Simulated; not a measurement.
# EuZrF4: one candidate of a structure search

The task: take a trial cell of EuZrF4 to zero force and stress.

Method: DFT PBE, scalar-relativistic, plane waves, PAW.

## Step 1: The system as given

It takes space group F-43m (No. 216, cubic). The conventional cell has a = 7.428 Å, b = 7.428 Å, c = 7.428 Å, α = 90.00°, β = 90.00°, γ = 90.00°. Around Eu (site symmetry -43m) lie 12 F at 3.08 Å and 4 Zr at 3.22 Å. Zr (site symmetry -43m) has 12 F at 3.08 Å and 4 Eu at 3.22 Å in its first shell of neighbours. Around F (site symmetry 3m) lie 6 F at 2.62 to 2.63 Å and 3 Eu at 3.08 Å and 3 Zr at 3.08 Å.

As a file:

```cif
data_structure
_symmetry_space_group_name_H-M 'P 1'
_symmetry_Int_Tables_number 1
_cell_length_a 5.2523
_cell_length_b 5.2523
_cell_length_c 5.2523
_cell_angle_alpha 60.000
_cell_angle_beta 60.000
_cell_angle_gamma 60.000
_cell_volume 102.45
loop_
_atom_site_label
_atom_site_type_symbol
_atom_site_fract_x
_atom_site_fract_y
_atom_site_fract_z
_atom_site_occupancy
Eu1 Eu 0.00000 0.00000 0.00000 1
Zr1 Zr 0.25000 0.25000 0.25000 1
F1 F 0.62527 0.62527 0.12418 1
F2 F 0.62527 0.62527 0.62527 1
F3 F 0.12418 0.62527 0.62527 1
F4 F 0.62527 0.12418 0.62527 1
```

The cell is invented: species swapped into a database cell of ZrScFe4 (F-43m, No. 216), with Eu on the Sc sites and F on the Fe sites. Its size is a rough estimate.

## Step 2: A first look at the guess

input.yaml reads:

```yaml
crystal:
  lattice:
    - [0.0, 3.71391331, 3.71391331]
    - [3.71391331, 0.0, 3.71391331]
    - [3.71391331, 3.71391331, 0.0]
  atoms:
    - { symbol: Eu, position: [0.0, 0.0, 0.0], spin: 7.0 }
    - { symbol: Zr, position: [0.25, 0.25, 0.25] }
    - { symbol: F, position: [0.62527365, 0.62527365, 0.12417904] }
    - { symbol: F, position: [0.62527365, 0.62527365, 0.62527365] }
    - { symbol: F, position: [0.12417904, 0.62527365, 0.62527365] }
    - { symbol: F, position: [0.62527365, 0.12417904, 0.62527365] }
basis:
  ecutwfc: 420
kpoints:
  mp_grid: { grid: [4, 4, 4] }
hamiltonian:
  xc: pbe
scf:
  occupations: { method: gaussian, width: 0.1 }
  lower_state_search: "off"
output:
  forces: true
  stress: true
  eigenvalues: true
  populations: true
magnetization:
  spin_polarized: true
```

The run is started by

```
dft run input.yaml --threads 1 --pin off --max-ram 2560MiB --backend cpu --events-out ev --progress --plain --runs-dir out
```

The log of the run (excerpt; [...] marks lines left out):

```text
Warning: RAYON_NUM_THREADS=1 ignored (pool sized by the plan → 1); use --threads N
Eu: projections on atomic orbitals take those of the free atom [Kr 4d10] 4f7 5s2 5p6 5d0 6s2, of charge +0.00 (hamiltonian.pseudopotentials.projection_atoms); the dataset's partial waves leave at most 1.0e-3 of an orbital's norm unspanned inside its sphere
[...]
Pseudopotentials: kind: paw
Pseudopotential: Eu, paw, valence charge 17, recommended cutoff 420 eV (normal), Eu.paw
Pseudopotential: Zr, paw, valence charge 12, recommended cutoff 420 eV (normal), Zr.paw
Pseudopotential: F, paw, valence charge 7, recommended cutoff 420 eV (normal), F.paw
Functional definition: PBE
[...]
Crystal: 6 atoms, lattice volume = 102.453 Å³
Basis set: ecut = 420 eV, 1989 PW (Γ), exchange–correlation on 72×72×72 points (8 copies of the dense FFT grid, shifted against one another)
Bands: 39, of which v1, the nominal top of the filled ones, is band 29 counted from 1 (28 counted from 0)
Symmetry: 24 space group operations
Space group: F-43m (ITA 216), of the structure as read, at distance tolerance 4.7e-5 Å
Magnetic group: BNS 216.74 (UNI 1576), of the structure as read, at distance tolerance 4.7e-5 Å
k-points: 8 of 64 (time reversal used)
[...]
Starting moments: Σ|m| = 7 μB on 1 of 6 sites
[...]
SCF converged after 20 iterations
Magnetization: 5.0000 μB (31.0000 up, 26.0000 down)
Absolute magnetization: 8.3048 μB (∫|ρ↑−ρ↓|, with the PAW one-centre terms)
Spin contamination: 1.8003 ħ² per cell (⟨S²⟩ above its minimum at these occupations)
Per-site moments (μB) at R_I (Å): [(6.593829784892922, 1.270006371652721), (-1.2368637877802955, 1.2705119849751991), (0.008418231208933558, 1.080908442374918), (0.008418231208932984, 1.080908442374918), (0.00841823120893331, 1.080908442374918), (0.008418231208932966, 1.080908442374918)]
Free energy (F): -16181.154184 eV
[...]
E sigma→0 (E₀):  -16181.133230 eV
Entropy (-TS):   -0.041908 eV (-6.985 meV/atom)
Fermi energy:    7.428895 eV
[...]
--- Forces (eV/Å), atoms counted from 1 ---
  atom   1  Eu     0.00000000    -0.00000000     0.00000000
  atom   2  Zr     0.00000000    -0.00000000     0.00000000
  atom   3  F      0.03945308     0.03945308    -0.03945308
  atom   4  F     -0.03945308    -0.03945308    -0.03945308
  atom   5  F     -0.03945308     0.03945308     0.03945308
  atom   6  F      0.03945308    -0.03945308     0.03945308
[...]
--- Stress (GPa, compression-positive) ---
      -11.592051      -0.000000       0.000000
       -0.000000     -11.592051      -0.000000
        0.000000      -0.000000     -11.592051
  P = ⅓ Tr σ = -11.5921 GPa (-115.921 kbar)
--- Band table (eV; the first three rows and the last of 16) ---
[...]
--- Löwdin populations: 6 sites ---
  site symbol       q [e]    m [muB]
     0     Eu     16.2670     6.6127
     1     Zr     10.7048    -1.6116
     2      F      7.4621     0.0080
     3      F      7.4621     0.0080
     4      F      7.4621     0.0080
     5      F      7.4621     0.0080
  spilling = 0.003157 (of n_electrons = 57.000000)
```

Run time: 25 s. Hardware: 1 thread of Arm Neoverse N1, shared host; peak memory 0.43 GiB.

By site:

```
atom  moment in the atom's sphere (μB)  Löwdin electrons
 Eu1                              6.59             16.27
 Zr2                             -1.24             10.70
  F3                              0.01              7.46
  F4                              0.01              7.46
  F5                              0.01              7.46
  F6                              0.01              7.46
```

The Löwdin counts miss 0.18 of the 57 electrons, which the atomic orbitals do not span, so they are no charges.

From the probe: pressure -11.6 GPa, largest force 0.07 eV/Å, gap on this mesh none (metal). A guess like this is first relaxed loosely on the coarse mesh.

## Step 3: Coarse relaxation

Edit input.yaml of step 2 so:

```diff
@@ -28 +28,6 @@
   spin_polarized: true
+relax:
+  adjacent_minimum: "off"
+  f_tol: 0.04
+  max_steps: 70
+  cell: { stress_tol: 0.4 }
```

The run is started by

```
dft run input.yaml --threads 1 --pin off --max-ram 2560MiB --backend cpu --events-out ev --progress --plain --runs-dir out
```

The log of the run:

```text
Warning: RAYON_NUM_THREADS=1 ignored (pool sized by the plan → 1); use --threads N
Eu: projections on atomic orbitals take those of the free atom [Kr 4d10] 4f7 5s2 5p6 5d0 6s2, of charge +0.00 (hamiltonian.pseudopotentials.projection_atoms); the dataset's partial waves leave at most 1.0e-3 of an orbital's norm unspanned inside its sphere
Engine: dft, aarch64-unknown-linux-gnu
[... 5 set-up lines as earlier in the session ...]
  parameter kappa = 0.804
  parameter beta = 0.06672455060314922
  exchange = pbe_x(kappa = kappa, mu = beta*pi^2/3)
  correlation = pbe_c(beta = beta)
Crystal: 6 atoms, lattice volume = 102.453 Å³
Basis set: ecut = 420 eV, 1989 PW (Γ), exchange–correlation on 72×72×72 points (8 copies of the dense FFT grid, shifted against one another)
Bands: 39, of which v1, the nominal top of the filled ones, is band 29 counted from 1 (28 counted from 0)
[... 2 set-up lines as earlier in the session ...]
Magnetic group: BNS 216.74 (UNI 1576), of the structure as read, at distance tolerance 4.7e-5 Å
k-points: 8 of 64 (time reversal used)
Non-local potential: Eu, projectors of the file, l = 0: 3, l = 1: 2, l = 2: 2, l = 3: 3
Non-local potential: Zr, projectors of the file, l = 0: 3, l = 1: 2, l = 2: 2, l = 3: 2
Non-local potential: F, projectors of the file, l = 0: 2, l = 1: 2, l = 2: 1
PAW form: soft (Blöchl's): semilocal exchange-correlation on the pseudo side does not see the compensation charge
PAW one-centre angular grid: Eu, 590 points (default); XC on 64 Gauss nodes
PAW one-centre angular grid: Zr, 590 points (default); XC on 64 Gauss nodes
PAW one-centre angular grid: F, 110 points (default); XC on 64 Gauss nodes
Initial density: superposition of atomic densities (chi_scale 0.1, normalization cell, long waves kept (reshape's long-wave potential 0.05 eV rms))
Starting moments: Σ|m| = 7 μB on 1 of 6 sites
Initial wavefunctions: pseudopotential atomic-orbital guess
Functional: x = pbe(κ = 0.804, μ = 0.2195149727645171), c = pbe(β = 0.06672455060314922)
SCF iter   1: F=—  HF=-16194.218173 eV  |F-HF|=—  |Δ(HF+E_count)|=         —  Δρ=2.40e-1 (↑2.05e-1 ↓2.40e-1)  dr2=3.16e2  dr2_m=9.44e0  M=4.698 μB ∫|m|=6.006 μB  β_m=0.30  ethr=3.10e-3  ⟨swp⟩=5.7  Hψ=2247  notcnv=0
preconditioner: auto → Kerker (q_TF=auto, 2.474 Å⁻¹)  [metal: Δε(μ)=0.028 eV  Ē_g=8.728 eV  σ=0.100 eV  W_gap=0.16  n_scr=26 (ndim 8)  ℏωp=25.2 eV  f_vac=0.000  D(μ)=30.08/eV (n_scr^D=644)]
spin=Collinear: Kerker preconditioning applied to the charge; magnetization (m = ρ↑ − ρ↓) channel mixes plain (no charge-response kernel on spin).
SCF iter   2: F=—  HF=-16191.514920 eV  |F-HF|=—  |Δ(HF+E_count)|=    2.70e0  Δρ=2.23e-1 (↑2.23e-1 ↓1.14e-1)  dr2=9.79e1  dr2_m=5.44e0  M=5.000 μB ∫|m|=5.161 μB  β_m=0.30  ethr=3.10e-3  ⟨swp⟩=4.0  Hψ=1826  notcnv=0  defer=25
SCF iter   3: F=—  HF=-16184.583231 eV  |F-HF|=—  |Δ(HF+E_count)|=    6.93e0  Δρ=3.84e-1 (↑3.84e-1 ↓1.42e-1)  dr2=3.18e2  dr2_m=1.61e1  M=1.913 μB ∫|m|=2.061 μB  β_m=0.30  ethr=3.10e-3  ⟨swp⟩=5.2  Hψ=1742  notcnv=0  defer=25
SCF iter   4: F=—  HF=-16180.525269 eV  |F-HF|=—  |Δ(HF+E_count)|=    4.06e0  Δρ=2.08e-1 (↑2.08e-1 ↓8.33e-2)  dr2=2.13e1  dr2_m=1.86e1  M=5.959 μB ∫|m|=6.444 μB  β_m=1.00  ethr=3.10e-3  ⟨swp⟩=4.1  Hψ=1631  notcnv=0  defer=16
SCF iter   5: F=—  HF=-16178.455722 eV  |F-HF|=—  |Δ(HF+E_count)|=    2.07e0  Δρ=8.50e-2 (↑8.50e-2 ↓5.90e-2)  dr2=9.30e-1  dr2_m=4.69e0  M=5.999 μB ∫|m|=7.412 μB  β_m=1.00  ethr=3.10e-3  ⟨swp⟩=3.0  Hψ=1398  notcnv=0  defer=18
SCF iter   6: F=—  HF=-16177.152665 eV  |F-HF|=—  |Δ(HF+E_count)|=    1.30e0  Δρ=1.46e-2 (↑1.40e-2 ↓1.46e-2)  dr2=1.31e-1  dr2_m=1.36e-1  M=5.081 μB ∫|m|=8.067 μB  β_m=1.00  ethr=1.63e-3  ⟨swp⟩=2.4  Hψ=1371  notcnv=0  defer=20
SCF iter   7: F=—  HF=-16178.528267 eV  |F-HF|=—  |Δ(HF+E_count)|=    1.38e0  Δρ=1.60e-2 (↑1.60e-2 ↓4.21e-3)  dr2=2.72e-1  dr2_m=5.90e-2  M=5.027 μB ∫|m|=8.347 μB  β_m=1.00  ethr=2.31e-4  ⟨swp⟩=2.9  Hψ=1255  notcnv=0  defer=20
SCF iter   8: F=—  HF=-16181.071042 eV  |F-HF|=—  |Δ(HF+E_count)|=    2.54e0  Δρ=2.07e-1 (↑2.07e-1 ↓2.58e-2)  dr2=4.99e1  dr2_m=1.01e1  M=2.570 μB ∫|m|=6.456 μB  β_m=0.30  ethr=2.31e-4  ⟨swp⟩=4.8  Hψ=1741  notcnv=0  defer=58
SCF iter   9: F=—  HF=-16180.396362 eV  |F-HF|=—  |Δ(HF+E_count)|=   6.75e-1  Δρ=3.96e-2 (↑3.96e-2 ↓2.26e-2)  dr2=3.34e-1  dr2_m=9.02e-1  M=5.012 μB ∫|m|=8.342 μB  β_m=1.00  ethr=2.31e-4  ⟨swp⟩=4.0  Hψ=1794  notcnv=0  defer=25
SCF iter  10: F=—  HF=-16180.354402 eV  |F-HF|=—  |Δ(HF+E_count)|=   4.20e-2  Δρ=1.54e-2 (↑1.54e-2 ↓1.96e-3)  dr2=2.72e-1  dr2_m=5.48e-2  M=5.006 μB ∫|m|=8.394 μB  β_m=1.00  ethr=2.31e-4  ⟨swp⟩=2.6  Hψ=1038  notcnv=0  defer=25
SCF iter  11: F=—  HF=-16180.778369 eV  |F-HF|=—  |Δ(HF+E_count)|=   4.24e-1  Δρ=7.47e-3 (↑7.47e-3 ↓1.90e-3)  dr2=9.28e-2  dr2_m=1.03e-2  M=5.001 μB ∫|m|=8.359 μB  β_m=0.30  ethr=2.31e-4  ⟨swp⟩=2.7  Hψ=1273  notcnv=0  defer=25
Mixer restart at iter 11: flushing history
spin-set hold released at iteration 11 (site moments contracting): the magnetisation degrees of freedom join the quasi-Newton model from the next iteration; the mixer history was flushed
SCF iter  12: F=—  HF=-16180.966755 eV  |F-HF|=—  |Δ(HF+E_count)|=   1.88e-1  Δρ=1.60e-3 (↑1.60e-3 ↓1.60e-3)  dr2=6.42e-3  dr2_m=1.61e-3  M=5.000 μB ∫|m|=8.297 μB  β_m=0.49  ethr=1.63e-4  ⟨swp⟩=2.4  Hψ=1277  notcnv=0  defer=45
SCF iter  13: F=—  HF=-16181.156425 eV  |F-HF|=—  |Δ(HF+E_count)|=   1.90e-1  Δρ=8.61e-3 (↑8.61e-3 ↓1.40e-3)  dr2=1.02e-1  dr2_m=1.31e-2  M=5.001 μB ∫|m|=8.401 μB  β_m=0.42  ethr=1.13e-5  ⟨swp⟩=2.4  Hψ=1171  notcnv=0  defer=52
SCF iter  14: F=—  HF=-16181.153352 eV  |F-HF|=—  |Δ(HF+E_count)|=   3.07e-3  Δρ=1.31e-3 (↑1.31e-3 ↓8.58e-4)  dr2=3.90e-4  dr2_m=1.03e-3  M=5.000 μB ∫|m|=8.305 μB  β_m=0.71  ethr=1.13e-5  ⟨swp⟩=2.9  Hψ=1316  notcnv=0  defer=59
SCF iter  15: F=—  HF=-16181.154134 eV  |F-HF|=—  |Δ(HF+E_count)|=   7.82e-4  Δρ=1.08e-3 (↑1.08e-3 ↓2.55e-4)  dr2=6.73e-4  dr2_m=3.81e-4  M=5.000 μB ∫|m|=8.297 μB  β_m=0.85  ethr=6.85e-7  ⟨swp⟩=2.0  Hψ=988  notcnv=0  defer=59
SCF iter  16: F=—  HF=-16181.154177 eV  |F-HF|=—  |Δ(HF+E_count)|=   4.31e-5  Δρ=1.11e-4 (↑7.33e-5 ↓1.11e-4)  dr2=2.64e-5  dr2_m=1.51e-6  M=5.000 μB ∫|m|=8.301 μB  β_m=0.80  ethr=6.85e-7  ⟨swp⟩=2.1  Hψ=1030  notcnv=0  defer=59
SCF iter  17: F=—  HF=-16181.154185 eV  |F-HF|=—  |Δ(HF+E_count)|=   8.62e-6  Δρ=8.86e-5 (↑8.86e-5 ↓6.16e-5)  dr2=1.37e-5  dr2_m=1.31e-6  M=5.000 μB ∫|m|=8.304 μB  β_m=0.67  ethr=4.63e-8  ⟨swp⟩=2.0  Hψ=1009  notcnv=0  defer=64
SCF iter  18: F=—  HF=-16181.154184 eV  |F-HF|=—  |Δ(HF+E_count)|=   1.23e-6  Δρ=5.06e-5 (↑5.06e-5 ↓1.30e-5)  dr2=3.66e-6  dr2_m=6.00e-7  M=5.000 μB ∫|m|=8.304 μB  β_m=0.84  ethr=2.40e-8  ⟨swp⟩=2.0  Hψ=697  notcnv=0  defer=64
SCF iter  19: F=—  HF=-16181.154184 eV  |F-HF|=—  |Δ(HF+E_count)|=   2.26e-7  Δρ=1.25e-5 (↑1.25e-5 ↓4.07e-6)  dr2=2.19e-7  dr2_m=2.98e-8  M=5.000 μB ∫|m|=8.303 μB  β_m=0.92  ethr=6.42e-9  ⟨swp⟩=2.0  Hψ=878  notcnv=0  defer=64
SCF iter  20: F=-16181.154184 eV  HF=-16181.154184 eV  |F-HF|=2.35e-8  |Δ(HF+E_count)|=   2.37e-8  Δρ=4.71e-6 (↑4.71e-6 ↓1.12e-6)  dr2=3.62e-8  dr2_m=4.35e-9  M=5.000 μB ∫|m|=8.303 μB  ethr=1.75e-10  ⟨swp⟩=10.2  Hψ=2598  notcnv=0
SCF 1 converged in 20 iterations: F = -16181.154184 eV  dr2 = 3.62e-8
relax step   1: F+E_penalty+E_count = -16181.15418428 eV  Δ(F+E_penalty+E_count) = +0.000e0 eV  max|allowed force component| = 3.945e-2 eV/Å  Δτ_max = 0.0000 Å  P = -11.592 GPa  Ω = 102.453 Å³  (20 SCF iters, dr2 threshold 1.00e-7 eV, accepted)
[... from here on, the SCF cycles and remarks between the steps are left out ...]
relax step   2: F+E_penalty+E_count = -16182.05185524 eV  Δ(F+E_penalty+E_count) = -8.977e-1 eV  max|allowed force component| = 2.464e-2 eV/Å  Δτ_max = 0.0091 Å  P = -6.680 GPa  Ω = 88.188 Å³  energy of the carried Pulay correction = +5.180e-2 eV  (11 SCF iters, dr2 threshold 6.00e-7 eV, accepted)
relax step   3: F+E_penalty+E_count = -16182.26779031 eV  Δ(F+E_penalty+E_count) = -2.159e-1 eV  max|allowed force component| = 7.195e-2 eV/Å  Δτ_max = 0.0091 Å  P = +4.257 GPa  Ω = 75.312 Å³  energy of the carried Pulay correction = +1.057e-1 eV  (11 SCF iters, dr2 threshold 6.00e-7 eV, accepted)
relax step   4: F+E_penalty+E_count = -16182.29401272 eV  Δ(F+E_penalty+E_count) = -2.622e-2 eV  max|allowed force component| = 4.084e-2 eV/Å  Δτ_max = 0.0098 Å  P = -0.740 GPa  Ω = 79.822 Å³  energy of the carried Pulay correction = +8.596e-2 eV  (10 SCF iters, dr2 threshold 6.00e-7 eV, accepted)
relax step   5: F+E_penalty+E_count = -16182.29962119 eV  Δ(F+E_penalty+E_count) = -5.608e-3 eV  max|allowed force component| = 2.739e-4 eV/Å  Δτ_max = 0.0038 Å  P = -0.020 GPa  Ω = 79.058 Å³  energy of the carried Pulay correction = +8.924e-2 eV  (7 SCF iters, dr2 threshold 6.00e-7 eV, accepted)
relax step   6: F+E_penalty+E_count = -16182.27465611 eV  Δ(F+E_penalty+E_count) = +2.497e-2 eV  max|allowed force component| = 1.798e-4 eV/Å  Δτ_max = 0.0000 Å  P = -0.714 GPa  Ω = 79.058 Å³  stress off target by 7.14e-1 GPa  SCF on the basis re-selected at this cell (its energy is not comparable with the rows above)  (8 SCF iters)
relax step   7: F+E_penalty+E_count = -16182.27918512 eV  Δ(F+E_penalty+E_count) = -4.529e-3 eV  max|allowed force component| = 1.225e-4 eV/Å  Δτ_max = 0.0000 Å  P = +0.049 GPa  Ω = 78.353 Å³  energy of the carried Pulay correction = +3.051e-3 eV  (7 SCF iters, dr2 threshold 6.00e-7 eV, accepted)
relax step   8: F+E_penalty+E_count = -16182.27699216 eV  Δ(F+E_penalty+E_count) = +2.193e-3 eV  max|allowed force component| = 1.010e-4 eV/Å  Δτ_max = 0.0000 Å  P = -0.016 GPa  Ω = 78.353 Å³  stress off target by 1.57e-2 GPa  SCF on the basis re-selected at this cell (its energy is not comparable with the rows above)  (6 SCF iters)
basis re-selected at this cell: Δ(F+E_penalty+E_count) = +2.193e-3 eV, ΔP = -0.064 GPa vs the last step (what re-selecting the basis moved, of the pressure what is left beyond the Pulay correction that the steps carried, after the strain that the cell walked since its last selection, with what the two solves' SCF thresholds leave and, on support functions, any second-order correction that the steps lacked; it is no measure of the basis error at this ecutwfc). This SCF's stress stands 1.57e-2 GPa from its target on what of the cell is left free (relax.cell.stress_tol is 4.00e-1 GPa) and its largest allowed force component is 1.01e-4 eV/Å (relax.f_tol is 4.00e-2 eV/Å): within both
SCF converged after 6 iterations
Magnetization: 5.0000 μB (31.0000 up, 26.0000 down)
Absolute magnetization: 7.8967 μB (∫|ρ↑−ρ↓|, with the PAW one-centre terms)
Spin contamination: 1.6422 ħ² per cell (⟨S²⟩ above its minimum at these occupations)
Per-site moments (μB) at R_I (Å): [(6.426357702144587, 1.1617957937726195), (-1.0120283836951345, 1.1614678286709068), (-0.005365328794155176, 0.9891043281427327), (-0.005365328794155474, 0.9891043281427327), (-0.005365328794155296, 0.9891043281427327), (-0.005365328794155769, 0.9891043281427327)]
Free energy (F): -16182.276992 eV
Harris-Foulkes:  -16182.276992 eV  (|F-HF|=2.91e-11)
Internal energy: -16182.251377 eV  (E = F + TS)
E sigma→0 (E₀):  -16182.264185 eV
Entropy (-TS):   -0.025615 eV (-4.269 meV/atom)
Fermi energy:    11.694641 eV
--- Per-component energies (eV) ---
  E_band       = -83.053953
  E_kinetic    = 1511.714800
  E_local      = -4000.549360  (includes V_loc(G=0)·N_el)
  E_nonlocal   = 844.874470
  E_hartree    = 1463.002217
  E_xc         = -658.878534
  E_vxc        = -804.029333  (∫ρ·V_xc dr)
  E_paw        = -10140.297512  (= ΣΔE_a)
  E_vpaw       = -561.077240  (= ΣTr[D̂ρ^β])
  E_aug_tail   = 0.008080  (compensation charges beyond the density's cutoff)
  E_ewald      = -5202.125537
  E_smearing   = -0.025615  (= −TS)
  E_closure    = 0.000000  (closes the sum)
  Σ components = -16182.276992   (vs F -16182.276992, Δ=0.00e0)
--- Forces (eV/Å), atoms counted from 1 ---
  atom   1  Eu     0.00000000    -0.00000000    -0.00000000
  atom   2  Zr     0.00000000    -0.00000000    -0.00000000
  atom   3  F     -0.00010096    -0.00010096     0.00010096
  atom   4  F      0.00010096     0.00010096     0.00010096
  atom   5  F      0.00010096    -0.00010096    -0.00010096
  atom   6  F     -0.00010096     0.00010096    -0.00010096
  max |Σ_I F_I| component: 1.23e-16 eV/Å
--- Stress (GPa, compression-positive) ---
       -0.015664       0.000000       0.000000
        0.000000      -0.015664      -0.000000
        0.000000      -0.000000      -0.015664
  P = ⅓ Tr σ = -0.0157 GPa (-0.157 kbar)
--- Band table (eV; the first three rows and the last of 16) ---
  k-point 0 ↑: bands = ["-38.1323", "-29.9868", "-16.1142", "-16.1142", "-16.1142", "-11.7090", "-10.3589", "-10.3589", "-10.3589", "-8.7261", "-8.7261", "-8.7261", "5.5940", "5.9036", "5.9036", "5.9384", "5.9384", "5.9384", "8.8139", "8.8139", "8.8139", "10.1094", "10.1094", "10.1094", "10.8891", "11.0203", "11.0203", "11.0203", "11.0228", "11.0228", "11.0228", "12.4227", "12.6487", "12.6487", "12.6487", "13.6696", "13.6696", "16.6275", "16.6275"]
[... 3 lines left out ...]
--- Relaxed structure (6 steps of the walk, 6 accepted, 2 SCFs on fresh bases) ---
  F+E_penalty+E_count = -16182.27699216 eV   max|allowed force component| = 1.010e-4 eV/Å   (the final SCF, on the basis selected at the relaxed cell)
  cell:  # Å, volume = 78.3527 Å³
    - [-7.341848298295571e-34, 3.3963157103719817, 3.3963157103719817]
    - [3.3963157103719817, -4.5452135695501794e-35, 3.3963157103719817]
    - [3.3963157103719817, 3.3963157103719817, -4.276049132050172e-34]
  atoms:
    - { symbol: Eu, position: [8.576383451759286e-18, 8.654079366179532e-18, 8.693155393588537e-18] }
    - { symbol: Zr, position: [0.25, 0.25, 0.25] }
    - { symbol: F, position: [0.624805897058747, 0.624805897058747, 0.12558230882375854] }
    - { symbol: F, position: [0.624805897058747, 0.624805897058747, 0.624805897058747] }
    - { symbol: F, position: [0.12558230882375854, 0.624805897058747, 0.624805897058747] }
    - { symbol: F, position: [0.624805897058747, 0.12558230882375854, 0.624805897058747] }
--- Löwdin populations: 6 sites ---
  site symbol       q [e]    m [muB]
     0     Eu     16.4756     6.4672
     1     Zr     10.7212    -1.4042
     2      F      7.4100    -0.0077
     3      F      7.4100    -0.0077
     4      F      7.4100    -0.0077
     5      F      7.4100    -0.0077
  spilling = 0.002866 (of n_electrons = 57.000000)
```

Run time: 1.8 min. Hardware: 1 thread of Arm Neoverse N1, shared host; peak memory 0.45 GiB.

Relaxation path:

| step | E - E(step 1) (eV/cell) | largest force component (eV/Å) | pressure (GPa) | volume (Å³) |
| --- | --- | --- | --- | --- |
| 1 | 0.0000 | 0.0395 | -11.59 | 102.45 |
| 2 | -0.8977 | 0.0246 | -6.68 | 88.19 |
| 3 | -1.1136 | 0.0720 | 4.26 | 75.31 |
| 4 | -1.1398 | 0.0408 | -0.74 | 79.82 |
| 5 | -1.1454 | 0.0003 | -0.02 | 79.06 |
| 6 | -1.1205 | 0.0002 | -0.71 | 79.06 |
| 7 | -1.1250 | 0.0001 | 0.05 | 78.35 |
| 8 | -1.1228 | 0.0001 | -0.02 | 78.35 |

Step 1 is the start. Steps 6, 8 each repeat the geometry before them on a plane-wave basis chosen anew, so the energy can jump there without any move.

Lengths and angles in the start's conventional setting:

|  | before | after | change |
| --- | --- | --- | --- |
| a (Å) | 7.428 | 6.793 | -8.6 % |
| b (Å) | 7.428 | 6.793 | -8.6 % |
| c (Å) | 7.428 | 6.793 | -8.6 % |
| volume (Å³/atom) | 17.08 | 13.06 | -23.5 % |
| shortest distance (Å) | 2.620 | 2.398 | -8.5 % |
| space group (0.01 Å) | F-43m | F-43m | same |

The run keeps the 24 symmetry operations of the start, so it could not have lowered the symmetry.

Per atom:

```
atom  moment in the atom's sphere (μB)  Löwdin electrons
 Eu1                              6.43             16.48
 Zr2                             -1.01             10.72
  F3                             -0.01              7.41
  F4                             -0.01              7.41
  F5                             -0.01              7.41
  F6                             -0.01              7.41
```

The Löwdin counts miss 0.16 of the 57 electrons, which the atomic orbitals do not span, so they are no charges.

(Continued in part 2 of 2.)
